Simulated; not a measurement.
# IrPd3 (I4/mmm): convergence test of the plane-wave cutoff in Python

How high a cutoff does IrPd3 (I4/mmm) need? A script is to give a convergence test of the plane-wave cutoff; the system is IrPd3 (I4/mmm).

Computed with an electronic-structure code through its Python package. Level of theory: DFT LDA, plane waves, PAW.

## (1) The structure

It takes space group I4/mmm (No. 139, tetragonal). Conventional cell: a = 3.939 Å, b = 3.939 Å, c = 7.786 Å, α = 90.00°, β = 90.00°, γ = 90.00°. Pd (site symmetry -4m2) has 8 Pd at 2.77 to 2.79 Å and 4 Ir at 2.77 Å in its first shell of neighbours. Around Pd (site symmetry 4/mmm) lie 8 Pd at 2.77 Å and 4 Ir at 2.79 Å. Around Ir (site symmetry 4/mmm) lie 12 Pd at 2.77 to 2.79 Å.

The script reads POSCAR_irpd3:

```text
IrPd3
1.0
  -1.96946300    1.96946300    3.89285000
   1.96946300   -1.96946300    3.89285000
   1.96946300    1.96946300   -3.89285000
Pd Ir
3 1
Direct
   0.75000000    0.25000000    0.50000000
   0.25000000    0.75000000    0.50000000
   0.50000000    0.50000000    0.00000000
   0.00000000    0.00000000    0.00000000
```

## (2) The code

The input, run_ecut.py:

```python
"""Convergence of IrPd3 with the plane-wave cutoff."""

from dataclasses import dataclass

import dft as az
from ase.io import read
import matplotlib.pyplot as plt


@dataclass(frozen=True)
class RunConfig:
    xc: str = "LDA"
    kmesh: tuple[int, ...] = (8, 8, 8)
    tolerance: float = 1e-09


opts = RunConfig()

atoms = read("POSCAR_irpd3", format="vasp")
cell = az.Crystal.from_ase(atoms)

calculation = (
    cell.calculation()
    .functional(opts.xc)
    .kpoints(*opts.kmesh)  # the mesh must be finer for metals
    .occupations(az.OccupationsMethod.FERMI_DIRAC, width=50 * az.meV)
    .scf(tolerance=opts.tolerance)
)

rows = []
for value in [300, 400, 500, 600, 700]:
    report = calculation.basis(value).run(threads=1, pin="off").report
    rows.append((value, report["free_energy_ev"] / len(report["lattice"]["sites"]), report["n_iterations"], report["n_pw"]))

print(" cutoff (eV)   F/atom (eV)    iterations   plane waves")
for row in rows:
    print(f"{str(row[0]):>12s}  {row[1]:12.5f}  {row[2]:12d}  {row[3]:12d}")

# the last row is the reference
for row in rows[:-1]:
    shift = 1000 * (row[1] - rows[-1][1])
    print(f"{row[0]}: {shift:+.2f} meV/atom" + ("  (within 5 meV)" if abs(shift) < 5 else ""))
plt.figure(figsize=(4.5, 3))
plt.plot([str(row[0]) for row in rows], [1000 * (row[1] - rows[-1][1]) for row in rows], "o-")
plt.xlabel("cutoff (eV)")
plt.ylabel("F - F(last) (meV/atom)")
plt.tight_layout()
plt.savefig("ecut.png", dpi=100)
```

## (3) Launch

The run is started by

```bash
$ python run_ecut.py
```

What it wrote:

```text
DeckWarning: basis.ecutwfc = 300 eV is below the records' recommended 420 eV, and the density's cutoff is lower with it unless basis.ecutrho_ratio is high enough to keep the records' density cutoff: compare with a run at a higher cutoff
DeckWarning: basis.ecutwfc = 400 eV is below the records' recommended 420 eV, and the density's cutoff is lower with it unless basis.ecutrho_ratio is high enough to keep the records' density cutoff: compare with a run at a higher cutoff
 cutoff (eV)   F/atom (eV)    iterations   plane waves
         300   -8048.90929             8           711
         400   -8049.11328             8          1105
         500   -8049.11457             8          1535
         600   -8049.11490             8          2039
         700   -8049.11525             9          2545
300: +205.96 meV/atom
400: +1.97 meV/atom  (within 5 meV)
500: +0.68 meV/atom  (within 5 meV)
600: +0.35 meV/atom  (within 5 meV)
```

(Warnings from the package without file and line.)

Run time: 42 s. Hardware: 1 thread of Arm Neoverse V1, shared host; peak memory 0.65 GiB.

## (4) The engine's runs

One row for each of the 5 runs:

| run | cutoff (eV) | energy from run 5 (meV/atom) | SCF cycles | CPU time (s) |
| --- | --- | --- | --- | --- |
| 1 | 300 | 205.96 | 8 | 4 |
| 2 | 400 | 1.97 | 8 | 5.9 |
| 3 | 500 | 0.68 | 8 | 7.8 |
| 4 | 600 | 0.35 | 8 | 10 |
| 5 | 700 | 0.00 | 9 | 11 |

Energies are free energies F = E - TS of the smeared occupations. 

## (5) Outcome

| quantity | value |
| --- | --- |
| runs compared | 5 |
| last run but one, from the last | +0.35 meV/atom |
| within 5 meV/atom of the last run from | 400 |

What this shows: Runs 1, 2: each has a cutoff under the recommended one; the sweep itself shows how far that matters. From 400 eV on it stays within 5 meV an atom of the value at 700 eV; the first row (300 eV) is off by 206.0 meV and the last but one by 0.35 meV. The energy falls steadily, as expected when plane waves are added. The last run costs about 2.8 times the first. For a metal this k-point mesh is coarse: on a finer one energies can move by several to tens of meV an atom and pressures by half a GPa or more, differences at one mesh by less. Spin-orbit coupling, which matters for elements this heavy, is left out. The structure comes from a database of computed cells and needn't be a stable or known phase. Shifts are counted from the last row, which is itself no proven limit.
